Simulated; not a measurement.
# Tl: trial inputs, part 2 of 3

Aim: change settings of a sound input for Tl at random, sound and unsound, see how each run ends, and step back from each failure until it runs.

DFT PBE, scalar-relativistic, plane waves, PAW for the reference; the trials change it, as their inputs show. The steps go on from the part before.

These settings were drawn at random to show what each does; none of the numbers is a converged property of the crystal.

The input of step 2, to which the differences refer:

```yaml
crystal:
  lattice:
    - [-1.941, 1.941, 1.941]
    - [1.941, -1.941, 1.941]
    - [1.941, 1.941, -1.941]
  atoms:
    - { symbol: Tl, position: [0.0, 0.0, 0.0] }
basis:
  ecutwfc: 420
kpoints:
  mp_grid: { grid: [6, 6, 6] }
hamiltonian:
  xc: pbe
scf:
  occupations: { method: gaussian, width: 0.1 }
output:
  forces: true
  stress: true
  eigenvalues: true
```

**4. Trial 2**

This is Tl in the bcc structure; at room conditions it is hcp.

File input.yaml:

```yaml
crystal:
  lattice:
    - [-1.941, 1.941, 1.941]
    - [1.941, -1.941, 1.941]
    - [1.941, 1.941, -1.941]
  atoms:
    - { symbol: Tl, position: [0.0, 0.0, 0.0] }
basis:
  ecutwfc: 420
kpoints:
  mp_grid: { grid: [2, 3, 1], shift: [0.5, 0.5, 0.5] }
hamiltonian:
  xc: pbesol
scf:
  occupations: { method: methfessel_paxton, width: 0.078 }
output:
  forces: true
  stress: true
  eigenvalues: true
relax:
  adjacent_minimum: "off"
  f_tol: 0.02
  max_steps: 30
  cell: { p_target: -3 }
```

The run is started by

```bash
$ dft run input.yaml --threads 1 --pin off --max-ram 1331MiB --backend cpu --events-out ev --progress --plain --runs-dir out
```

Output:

```text
Warning: crystal.symmetry: narrowed to the stabiliser of the k-point mesh — unitary ops 48 → 2; excluded 46 operations that carry a point of the 2×3×1 mesh (shift [0.5, 0.5, 0.5]) off the mesh (the run samples exactly the mesh kpoints.mp_grid names, as under crystal.symmetry.detect: false, and its converged state has the mesh's symmetry, not the crystal's; ε∞, the Born charges and the force constants of a linear response (`dielectric:` by the response, `phonons.method: dfpt`) are averaged over those of the crystal's operations that the state keeps within a tolerance, where `mesh_tensors`, `unaveraged_element` or `gamma_mean_max_change_ev_ang2` stands beside them; a row that `dielectric.field_direction` solves alone is averaged likewise, with nothing beside; a Γ-centred mesh of equal divisions is mapped onto itself by every operation and keeps the whole group, as does a half-shifted one under kpoints.further_shifts: images)
Warning: RAYON_NUM_THREADS=1 ignored (pool sized by the plan → 1); use --threads N
The last accepted step is kept in <dir> (removed where the run ends without a failure and the disk answers)
Engine: dft, x86_64-unknown-linux-gnu
Pseudopotentials: kind: paw
Pseudopotential: Tl, paw, valence charge 13, recommended cutoff 420 eV (normal), Tl.paw
Functional definition: PBEsol
  exchange = pbesol_x
  correlation = pbesol_c
Crystal: 1 atoms, lattice volume = 29.251 Å³
Basis set: ecut = 420 eV, 603 PW (Γ), exchange–correlation on 48×48×48 points (8 copies of the dense FFT grid, shifted against one another)
Bands: 11, of which v1, the nominal top of the filled ones, is band 7 counted from 1 (6 counted from 0)
Symmetry: 2 space group operations
k-points: 3 of 6
Non-local potential: Tl, projectors of the file, l = 0: 2, l = 1: 2, l = 2: 2, l = 3: 1
PAW form: soft (Blöchl's): semilocal exchange-correlation on the pseudo side does not see the compensation charge
PAW frozen core: Tl, regenerated for the run's functional, and the local potential with it (the file was generated under x = pbe(κ = 0.804, μ = 0.2195149727645171), c = pbe(β = 0.06672455060314922))
PAW one-centre angular grid: Tl, 590 points (default); XC on 64 Gauss nodes
Initial density: superposition of atomic densities (neutral atoms: chi_scale 0, normalization atom), corrected by the library's trained network
Initial wavefunctions: pseudopotential atomic-orbital guess
Functional: x = pbesol(κ = 0.804, μ = 0.12345679012345678), c = pbesol(β = 0.046)
SCF iter   1: F=—  HF=-11293.434916 eV  |F-HF|=—  |Δ(HF+E_count)|=         —  Δρ=1.55e-2  dr2=5.35e-2  ethr=1.77e-3  ⟨swp⟩=6.0  Hψ=228  notcnv=0
preconditioner: auto → none  [insulator: Δε(μ)=1.093 eV  Ē_g=16.640 eV  σ=0.078 eV  W_gap=0.58  n_scr=12 (ndim 8)  ℏωp=24.8 eV  f_vac=0.000  D(μ)=11.00/eV (n_scr^D=248)  ε∞_Penn≈3.2]
SCF iter   2: F=—  HF=-11293.418380 eV  |F-HF|=—  |Δ(HF+E_count)|=   1.65e-2  S|Δr|=    0.00e0  Δρ=6.90e-3  dr2=8.48e-3  ethr=4.12e-4  ⟨swp⟩=1.3  Hψ=58  notcnv=0
SCF iter   3: F=—  HF=-11293.416463 eV  |F-HF|=—  |Δ(HF+E_count)|=   1.92e-3  S|Δr|=    0.00e0  Δρ=2.08e-3  dr2=1.74e-3  ethr=6.52e-5  ⟨swp⟩=2.0  Hψ=52  notcnv=0
SCF iter   4: F=—  HF=-11293.416198 eV  |F-HF|=—  |Δ(HF+E_count)|=   2.66e-4  S|Δr|=    0.00e0  Δρ=3.94e-4  dr2=3.11e-5  ethr=1.34e-5  ⟨swp⟩=1.0  Hψ=32  notcnv=0
SCF iter   5: F=—  HF=-11293.416202 eV  |F-HF|=—  |Δ(HF+E_count)|=   4.48e-6  S|Δr|=    0.00e0  Δρ=1.09e-4  dr2=3.56e-6  ethr=2.39e-7  ⟨swp⟩=2.7  Hψ=51  notcnv=0
SCF iter   6: F=-11293.416202 eV  HF=-11293.416202 eV  |F-HF|=8.42e-9  |Δ(HF+E_count)|=   2.02e-7  S|Δr|=    0.00e0  Δρ=1.41e-5  dr2=3.25e-8  ethr=7.69e-10  ⟨swp⟩=4.7  Hψ=156  notcnv=0
SCF 1 converged in 6 iterations: F = -11293.416202 eV  dr2 = 3.25e-8
relax step   1: F+E_penalty+E_count = -11293.41620210 eV  Δ(F+E_penalty+E_count) = +0.000e0 eV  max|allowed force component| = 0.000e0 eV/Å  Δτ_max = 0.0000 Å  P = +14.702 GPa  Ω = 29.251 Å³  (6 SCF iters, dr2 threshold 1.00e-7 eV, accepted)
Crystal: 1 atoms, lattice volume = 30.156 Å³
Basis set: ecut = 420 eV, 587 PW (Γ), exchange–correlation on 48×48×48 points (8 copies of the dense FFT grid, shifted against one another)
Initial density: handed on by an earlier stage of this run
Initial wavefunctions: those handed on with the density
iter 1 solved again at ethr=5.21e-5 eV; its pass at ethr=3.10e-3 eV (dr2=6.77e-3 eV) is discarded
SCF iter   1: F=—  HF=-11294.082007 eV  |F-HF|=—  |Δ(HF+E_count)|=         —  Δρ=4.35e-3  dr2=6.93e-3  ethr=5.21e-5  ⟨swp⟩=2.0  Hψ=300  notcnv=0
preconditioner: auto → none  [insulator: Δε(μ)=1.311 eV  Ē_g=16.654 eV  σ=0.078 eV  W_gap=0.51  n_scr=12 (ndim 8)  ℏωp=24.4 eV  f_vac=0.000  D(μ)=9.53/eV (n_scr^D=210)  ε∞_Penn≈3.1]
SCF iter   2: F=—  HF=-11294.080810 eV  |F-HF|=—  |Δ(HF+E_count)|=   1.20e-3  S|Δr|=    0.00e0  Δρ=1.67e-3  dr2=7.54e-4  ethr=5.21e-5  ⟨swp⟩=1.0  Hψ=33  notcnv=0
SCF iter   3: F=—  HF=-11294.080704 eV  |F-HF|=—  |Δ(HF+E_count)|=   1.06e-4  S|Δr|=    0.00e0  Δρ=8.19e-4  dr2=8.62e-5  ethr=5.80e-6  ⟨swp⟩=1.3  Hψ=39  notcnv=0
SCF iter   4: F=—  HF=-11294.080689 eV  |F-HF|=—  |Δ(HF+E_count)|=   1.48e-5  S|Δr|=    0.00e0  Δρ=1.82e-4  dr2=3.06e-6  ethr=6.63e-7  ⟨swp⟩=1.7  Hψ=35  notcnv=0
SCF iter   5: F=-11294.080691 eV  HF=-11294.080691 eV  |F-HF|=2.66e-8  |Δ(HF+E_count)|=   1.61e-6  S|Δr|=    0.00e0  Δρ=2.03e-5  dr2=5.16e-8  ethr=7.69e-10  ⟨swp⟩=4.0  Hψ=181  notcnv=0
SCF 2 converged in 5 iterations: F = -11294.080691 eV  dr2 = 5.16e-8
relax step   2: F+E_penalty+E_count = -11294.08069066 eV  Δ(F+E_penalty+E_count) = -6.645e-1 eV  max|allowed force component| = 0.000e0 eV/Å  Δτ_max = 0.0000 Å  P = +8.773 GPa  Ω = 30.156 Å³  energy of the carried Pulay correction = -1.811e-4 eV  (5 SCF iters, dr2 threshold 1.00e-7 eV, accepted)
Crystal: 1 atoms, lattice volume = 30.732 Å³
Basis set: ecut = 420 eV, 605 PW (Γ), exchange–correlation on 48×48×48 points (8 copies of the dense FFT grid, shifted against one another)
iter 1 solved again at ethr=4.20e-5 eV; its pass at ethr=3.10e-3 eV (dr2=5.47e-3 eV) is discarded
SCF iter   1: F=—  HF=-11294.641395 eV  |F-HF|=—  |Δ(HF+E_count)|=         —  Δρ=3.71e-3  dr2=5.54e-3  ethr=4.20e-5  ⟨swp⟩=2.3  Hψ=314  notcnv=0
preconditioner: auto → none  [insulator: Δε(μ)=0.085 eV  Ē_g=16.615 eV  σ=0.078 eV  W_gap=0.56  n_scr=12 (ndim 8)  ℏωp=24.2 eV  f_vac=0.000  D(μ)=7.83/eV (n_scr^D=158)  ε∞_Penn≈3.1]
SCF iter   2: F=—  HF=-11294.640162 eV  |F-HF|=—  |Δ(HF+E_count)|=   1.23e-3  S|Δr|=    0.00e0  Δρ=1.20e-3  dr2=2.20e-4  ethr=4.20e-5  ⟨swp⟩=1.0  Hψ=33  notcnv=0
SCF iter   3: F=—  HF=-11294.640140 eV  |F-HF|=—  |Δ(HF+E_count)|=   2.15e-5  S|Δr|=    0.00e0  Δρ=5.63e-4  dr2=4.70e-5  ethr=1.69e-6  ⟨swp⟩=2.0  Hψ=39  notcnv=0
SCF iter   4: F=—  HF=-11294.640150 eV  |F-HF|=—  |Δ(HF+E_count)|=   1.01e-5  S|Δr|=    0.00e0  Δρ=8.60e-5  dr2=3.35e-6  ethr=3.62e-7  ⟨swp⟩=2.3  Hψ=45  notcnv=0
SCF iter   5: F=—  HF=-11294.640150 eV  |F-HF|=—  |Δ(HF+E_count)|=   3.58e-7  S|Δr|=    0.00e0  Δρ=2.93e-5  dr2=4.36e-7  ethr=2.58e-8  ⟨swp⟩=2.0  Hψ=51  notcnv=0
SCF iter   6: F=-11294.640150 eV  HF=-11294.640150 eV  |F-HF|=4.62e-8  |Δ(HF+E_count)|=   7.08e-8  S|Δr|=    0.00e0  Δρ=1.33e-5  dr2=9.61e-8  ethr=7.69e-10  ⟨swp⟩=4.3  Hψ=109  notcnv=0
SCF 3 converged in 6 iterations: F = -11294.640150 eV  dr2 = 9.61e-8
relax step   3: F+E_penalty+E_count = -11294.64014992 eV  Δ(F+E_penalty+E_count) = -5.595e-1 eV  max|allowed force component| = 0.000e0 eV/Å  Δτ_max = 0.0000 Å  P = +4.075 GPa  Ω = 30.732 Å³  energy of the carried Pulay correction = -2.844e-4 eV  (6 SCF iters, dr2 threshold 1.00e-7 eV, accepted)
[... from here on, the SCF cycles and remarks between the steps are left out ...]
relax step   4: F+E_penalty+E_count = -11295.16957077 eV  Δ(F+E_penalty+E_count) = -5.294e-1 eV  max|allowed force component| = 0.000e0 eV/Å  Δτ_max = 0.0000 Å  P = +0.238 GPa  Ω = 30.437 Å³  energy of the carried Pulay correction = -1.970e-4 eV  (5 SCF iters, dr2 threshold 1.00e-7 eV, accepted)
relax step   5: F+E_penalty+E_count = -11295.63325762 eV  Δ(F+E_penalty+E_count) = -4.637e-1 eV  max|allowed force component| = 0.000e0 eV/Å  Δτ_max = 0.0000 Å  P = -2.766 GPa  Ω = 29.805 Å³  energy of the carried Pulay correction = -3.273e-5 eV  (5 SCF iters, dr2 threshold 1.00e-7 eV, accepted)
relax step   6: F+E_penalty+E_count = -11296.02314753 eV  Δ(F+E_penalty+E_count) = -3.899e-1 eV  max|allowed force component| = 0.000e0 eV/Å  Δτ_max = 0.0000 Å  P = -4.020 GPa  Ω = 28.421 Å³  energy of the carried Pulay correction = +3.058e-4 eV  (5 SCF iters, dr2 threshold 1.00e-7 eV, accepted)
relax step   7: F+E_penalty+E_count = -11296.30773161 eV  Δ(F+E_penalty+E_count) = -2.846e-1 eV  max|allowed force component| = 0.000e0 eV/Å  Δτ_max = 0.0000 Å  P = -2.910 GPa  Ω = 26.650 Å³  energy of the carried Pulay correction = +7.525e-4 eV  (5 SCF iters, dr2 threshold 1.00e-7 eV, accepted)
relax step   8: F+E_penalty+E_count = -11296.44377923 eV  Δ(F+E_penalty+E_count) = -1.360e-1 eV  max|allowed force component| = 0.000e0 eV/Å  Δτ_max = 0.0000 Å  P = -2.619 GPa  Ω = 25.458 Å³  energy of the carried Pulay correction = +1.067e-3 eV  (5 SCF iters, dr2 threshold 1.00e-7 eV, accepted)
relax step   9: F+E_penalty+E_count = -11296.49914707 eV  Δ(F+E_penalty+E_count) = -5.537e-2 eV  max|allowed force component| = 0.000e0 eV/Å  Δτ_max = 0.0000 Å  P = -3.609 GPa  Ω = 24.649 Å³  energy of the carried Pulay correction = +1.287e-3 eV  (5 SCF iters, dr2 threshold 1.00e-7 eV, accepted)
relax step  10: F+E_penalty+E_count = -11296.51421082 eV  Δ(F+E_penalty+E_count) = -1.506e-2 eV  max|allowed force component| = 0.000e0 eV/Å  Δτ_max = 0.0000 Å  P = -1.481 GPa  Ω = 23.793 Å³  energy of the carried Pulay correction = +1.519e-3 eV  (5 SCF iters, dr2 threshold 1.00e-7 eV, rejected (line search))
relax step  11: F+E_penalty+E_count = -11296.50995297 eV  Δ(F+E_penalty+E_count) = -1.081e-2 eV  max|allowed force component| = 0.000e0 eV/Å  Δτ_max = 0.0000 Å  P = -2.706 GPa  Ω = 24.235 Å³  energy of the carried Pulay correction = +1.395e-3 eV  (6 SCF iters, accepted)
relax step  12: F+E_penalty+E_count = -11296.50845784 eV  Δ(F+E_penalty+E_count) = +1.495e-3 eV  max|allowed force component| = 0.000e0 eV/Å  Δτ_max = 0.0000 Å  P = -3.638 GPa  Ω = 24.369 Å³  energy of the carried Pulay correction = +1.362e-3 eV  (4 SCF iters, dr2 threshold 1.00e-7 eV, accepted)
relax step  13: F+E_penalty+E_count = -11296.51152771 eV  Δ(F+E_penalty+E_count) = -3.070e-3 eV  max|allowed force component| = 0.000e0 eV/Å  Δτ_max = 0.0000 Å  P = -2.865 GPa  Ω = 24.229 Å³  energy of the carried Pulay correction = +1.400e-3 eV  (3 SCF iters, dr2 threshold 1.00e-7 eV, accepted)
relax step  14: F+E_penalty+E_count = -11296.51133673 eV  Δ(F+E_penalty+E_count) = +1.910e-4 eV  max|allowed force component| = 0.000e0 eV/Å  Δτ_max = 0.0000 Å  P = -2.965 GPa  Ω = 24.242 Å³  energy of the carried Pulay correction = +1.396e-3 eV  (3 SCF iters, dr2 threshold 1.00e-7 eV, accepted)
relax step  15: F+E_penalty+E_count = -11296.51122814 eV  Δ(F+E_penalty+E_count) = +1.086e-4 eV  max|allowed force component| = 0.000e0 eV/Å  Δτ_max = 0.0000 Å  P = -2.999 GPa  Ω = 24.248 Å³  energy of the carried Pulay correction = +1.395e-3 eV  (2 SCF iters, dr2 threshold 3.35e-8 eV, accepted)
relax step  16: F+E_penalty+E_count = -11296.63750673 eV  Δ(F+E_penalty+E_count) = -1.263e-1 eV  max|allowed force component| = 0.000e0 eV/Å  Δτ_max = 0.0000 Å  P = +2.828 GPa  Ω = 24.248 Å³  stress off target by 1.70e1 GPa  SCF on the basis re-selected at this cell (its energy is not comparable with the rows above)  (6 SCF iters)
relax step  17: F+E_penalty+E_count = -11296.70322028 eV  Δ(F+E_penalty+E_count) = -6.571e-2 eV  max|allowed force component| = 0.000e0 eV/Å  Δτ_max = 0.0000 Å  P = +0.904 GPa  Ω = 24.715 Å³  energy of the carried Pulay correction = -1.312e-4 eV  (4 SCF iters, dr2 threshold 1.00e-7 eV, accepted)
relax step  18: F+E_penalty+E_count = -11296.73389142 eV  Δ(F+E_penalty+E_count) = -3.067e-2 eV  max|allowed force component| = 0.000e0 eV/Å  Δτ_max = 0.0000 Å  P = -1.063 GPa  Ω = 25.307 Å³  energy of the carried Pulay correction = -3.016e-4 eV  (4 SCF iters, dr2 threshold 1.00e-7 eV, accepted)
relax step  19: F+E_penalty+E_count = -11296.73314492 eV  Δ(F+E_penalty+E_count) = +7.465e-4 eV  max|allowed force component| = 0.000e0 eV/Å  Δτ_max = 0.0000 Å  P = -2.578 GPa  Ω = 25.903 Å³  energy of the carried Pulay correction = -4.723e-4 eV  (4 SCF iters, dr2 threshold 1.00e-7 eV, accepted)
relax step  20: F+E_penalty+E_count = -11296.73562221 eV  Δ(F+E_penalty+E_count) = -2.477e-3 eV  max|allowed force component| = 0.000e0 eV/Å  Δτ_max = 0.0000 Å  P = -2.846 GPa  Ω = 26.033 Å³  energy of the carried Pulay correction = -4.997e-4 eV  (3 SCF iters, dr2 threshold 1.00e-7 eV, accepted)
relax step  21: F+E_penalty+E_count = -11296.73503784 eV  Δ(F+E_penalty+E_count) = +5.844e-4 eV  max|allowed force component| = 0.000e0 eV/Å  Δτ_max = 0.0000 Å  P = -2.914 GPa  Ω = 26.066 Å³  energy of the carried Pulay correction = -5.101e-4 eV  (2 SCF iters, dr2 threshold 1.00e-7 eV, accepted)
relax step  22: F+E_penalty+E_count = -11296.73404043 eV  Δ(F+E_penalty+E_count) = +9.974e-4 eV  max|allowed force component| = 0.000e0 eV/Å  Δτ_max = 0.0000 Å  P = -3.005 GPa  Ω = 26.119 Å³  energy of the carried Pulay correction = -5.258e-4 eV  (3 SCF iters, dr2 threshold 5.06e-8 eV, accepted)
relax step  23: F+E_penalty+E_count = -11296.73461139 eV  Δ(F+E_penalty+E_count) = -5.710e-4 eV  max|allowed force component| = 0.000e0 eV/Å  Δτ_max = 0.0000 Å  P = -3.000 GPa  Ω = 26.119 Å³  stress off target by 5.32e-2 GPa  SCF on the basis re-selected at this cell (its energy is not comparable with the rows above)  (5 SCF iters)
relax step  24: F+E_penalty+E_count = -11296.73467141 eV  Δ(F+E_penalty+E_count) = -6.002e-5 eV  max|allowed force component| = 0.000e0 eV/Å  Δτ_max = 0.0000 Å  P = -3.003 GPa  Ω = 26.116 Å³  energy of the carried Pulay correction = +7.972e-7 eV  (3 SCF iters, dr2 threshold 7.09e-9 eV, accepted)
iter 1 solved again at ethr=7.26e-8 eV; its pass at ethr=3.10e-3 eV (dr2=9.44e-6 eV) is discarded
SCF iter   1: F=—  HF=-11296.734692 eV  |F-HF|=—  |Δ(HF+E_count)|=         —  Δρ=4.47e-6  dr2=9.79e-10  ethr=7.26e-8  ⟨swp⟩=3.0  Hψ=323  notcnv=0
eigensolver tolerance schedule: the retry pair's looser diagonalisation over-reported the residual by 9641.58 of it (diagonalisation noise at 0.29 of the residual, at the tolerance the schedule requests for it); recorded, not acted on — ethr = c·dr2/N_el stays at c = 1.0e-1
SCF iter   2: F=—  HF=-11296.734676 eV  |F-HF|=—  |Δ(HF+E_count)|=   1.68e-5  S|Δr|=    0.00e0  Δρ=2.08e-6  dr2=9.61e-11  ethr=7.53e-12  ⟨swp⟩=2.3  Hψ=54  notcnv=0
SCF iter   3: F=—  HF=-11296.734676 eV  |F-HF|=—  |Δ(HF+E_count)|=  4.95e-10  S|Δr|=    0.00e0  Δρ=8.56e-7  dr2=1.59e-11  ethr=1.00e-12  ⟨swp⟩=6.3  Hψ=152  notcnv=0
SCF iter   4: F=-11296.734676 eV  HF=-11296.734676 eV  |F-HF|=3.64e-12  |Δ(HF+E_count)|=  1.42e-10  S|Δr|=    0.00e0  Δρ=2.05e-8  dr2=4.05e-14  ethr=1.00e-12  ⟨swp⟩=5.0  Hψ=120  notcnv=0
SCF 25 converged in 4 iterations: F = -11296.734676 eV  dr2 = 4.05e-14
relax step  25: F+E_penalty+E_count = -11296.73467553 eV  Δ(F+E_penalty+E_count) = -4.122e-6 eV  max|allowed force component| = 0.000e0 eV/Å  Δτ_max = 0.0000 Å  P = -3.003 GPa  Ω = 26.116 Å³  stress off target by 3.07e-2 GPa  SCF on the basis re-selected at this cell (its energy is not comparable with the rows above)  (4 SCF iters)
basis re-selected at this cell: Δ(F+E_penalty+E_count) = -4.122e-6 eV, ΔP = -0.000 GPa vs the last step (what re-selecting the basis moved, of the pressure what is left beyond the Pulay correction that the steps carried, after the strain that the cell walked since its last selection, with what the two solves' SCF thresholds leave and, on support functions, any second-order correction that the steps lacked; it is no measure of the basis error at this ecutwfc). This SCF's stress stands 3.07e-2 GPa from its target on what of the cell is left free (relax.cell.stress_tol is 5.00e-2 GPa) and its largest allowed force component is 0.00e0 eV/Å (relax.f_tol is 2.00e-2 eV/Å): within both
SCF converged after 4 iterations
Stability not checked: this state was not tested for a lower state beside it, because cold or Methfessel-Paxton smearing, or corrected tetrahedra, fill the levels in a way that the test cannot read (fill_not_monotonic; see scf.lower_state_search)
Free energy (F): -11296.734676 eV
Harris-Foulkes:  -11296.734676 eV  (|F-HF|=3.64e-12)
Internal energy: -11296.727341 eV  (E = F + TS)
E sigma→0 (E₀):  -11296.732842 eV
Entropy (-TS):   -0.007334 eV (-7.334 meV/atom)
Fermi energy:    10.667776 eV
--- Per-component energies (eV) ---
  E_band       = 14.198608
  E_kinetic    = 334.090299
  E_local      = -869.620082  (includes V_loc(G=0)·N_el)
  E_nonlocal   = 318.615523
  E_hartree    = 324.588585
  E_xc         = -229.165439
  E_vxc        = -142.893077  (∫ρ·V_xc dr)
  E_paw        = -10018.446050  (= ΣΔE_a)
  E_vpaw       = -275.171256  (= ΣTr[D̂ρ^β])
  E_aug_tail   = 0.000034  (compensation charges beyond the density's cutoff)
  E_ewald      = -1156.828477
  E_core_change = 0.038265  (= ΣΔE_core)
  E_smearing   = -0.007334  (= −TS)
  E_closure    = -0.000000  (closes the sum)
  Σ components = -11296.734676   (vs F -11296.734676, Δ=0.00e0)
--- Forces (eV/Å), atoms counted from 1 ---
  atom   1  Tl     0.00000000     0.00000000     0.00000000
  max |Σ_I F_I| component: 0.00e0 eV/Å
--- Stress (GPa, compression-positive) ---
       -2.987838       0.024036       0.002440
        0.024036      -3.007989       0.013998
        0.002440       0.013998      -3.013287
  P = ⅓ Tr σ = -3.0030 GPa (-30.030 kbar)
--- Band table (eV) ---
  k-point 0: bands = ["-1.0291", "-0.6879", "-0.4910", "-0.2040", "-0.1357", "3.4833", "15.0273", "16.1042", "17.2504", "22.7588", "25.8678"]
  k-point 1: bands = ["-0.9286", "-0.6657", "-0.5155", "-0.3253", "-0.0560", "5.2790", "10.6678", "18.3981", "19.6673", "21.2281", "23.3409"]
  k-point 2: bands = ["-0.9072", "-0.6254", "-0.5293", "-0.4133", "-0.1393", "5.0182", "9.8368", "18.6318", "20.1487", "22.6096", "24.4303"]
--- Relaxed structure (22 steps of the walk, 21 accepted, 3 SCFs on fresh bases) ---
  F+E_penalty+E_count = -11296.73467553 eV   max|allowed force component| = 0.000e0 eV/Å   (the final SCF, on the basis selected at the relaxed cell)
  cell:  # Å, volume = 26.1164 Å³
    - [-1.4824799565319298, 1.5530024607492368, 1.5714061304157805]
    - [0.9763924493102842, -2.3783088930577283, 1.8906250555026265]
    - [2.456475201441009, 3.3523041379668075, -2.396712562724272]
  atoms:
    - { symbol: Tl, position: [0.0, 0.0, 0.0] }
```

Wall time 31 s (1 thread of an x86-64 CPU, shared host); peak memory 0.28 GiB.

Relaxation path:

```csv
step,E - E(step 1) (eV/cell),largest force component (eV/Å),pressure (GPa),volume (Å³)
1,0.0000,0.0000,14.70,29.25
2,-0.6645,0.0000,8.77,30.16
3,-1.2239,0.0000,4.08,30.73
4,-1.7534,0.0000,0.24,30.44
5,-2.2171,0.0000,-2.77,29.81
6,-2.6069,0.0000,-4.02,28.42
7,-2.8915,0.0000,-2.91,26.65
8,-3.0276,0.0000,-2.62,25.46
9,-3.0829,0.0000,-3.61,24.65
10,-3.0980,0.0000,-1.48,23.79
11,-3.0938,0.0000,-2.71,24.23
12,-3.0923,0.0000,-3.64,24.37
13,-3.0953,0.0000,-2.87,24.23
14,-3.0951,0.0000,-2.96,24.24
15,-3.0950,0.0000,-3.00,24.25
16,-3.2213,0.0000,2.83,24.25
17,-3.2870,0.0000,0.90,24.72
18,-3.3177,0.0000,-1.06,25.31
19,-3.3169,0.0000,-2.58,25.90
20,-3.3194,0.0000,-2.85,26.03
21,-3.3188,0.0000,-2.91,26.07
22,-3.3178,0.0000,-3.00,26.12
23,-3.3184,0.0000,-3.00,26.12
24,-3.3185,0.0000,-3.00,26.12
25,-3.3185,0.0000,-3.00,26.12
```

Step 1 is the start. Steps 16, 23, 25 each repeat the geometry before them on a plane-wave basis chosen anew, so the energy can jump there without any move. Step 10 was tried and not accepted.

Lengths and angles in the start's conventional setting:

«Before» is this run's own start.

|  | before | after | change |
| --- | --- | --- | --- |
| a (Å) | 3.882 | 3.604 | -7.2 % |
| b (Å) | 3.882 | 5.069 | +30.6 % |
| c (Å) | 3.882 | 3.595 | -7.4 % |
| α (°) | 90.00 | 113.96 | +26.6 % |
| β (°) | 90.00 | 109.35 | +21.5 % |
| γ (°) | 90.00 | 62.13 | -31.0 % |
| volume (Å³/atom) | 29.25 | 26.12 | -10.7 % |
| shortest distance (Å) | 3.362 | 2.661 | -20.9 % |
| space group (0.01 Å) | Im-3m | P-1 | changed |

The relaxation ends after 25 steps and 108 SCF iterations, 3.32 eV per atom under its start, at 26.12 Å³/atom: pressure -3.00 GPa, no gap on the mesh. It warns that the mesh lowers the symmetry.

(Continued in part 3 of 3.)
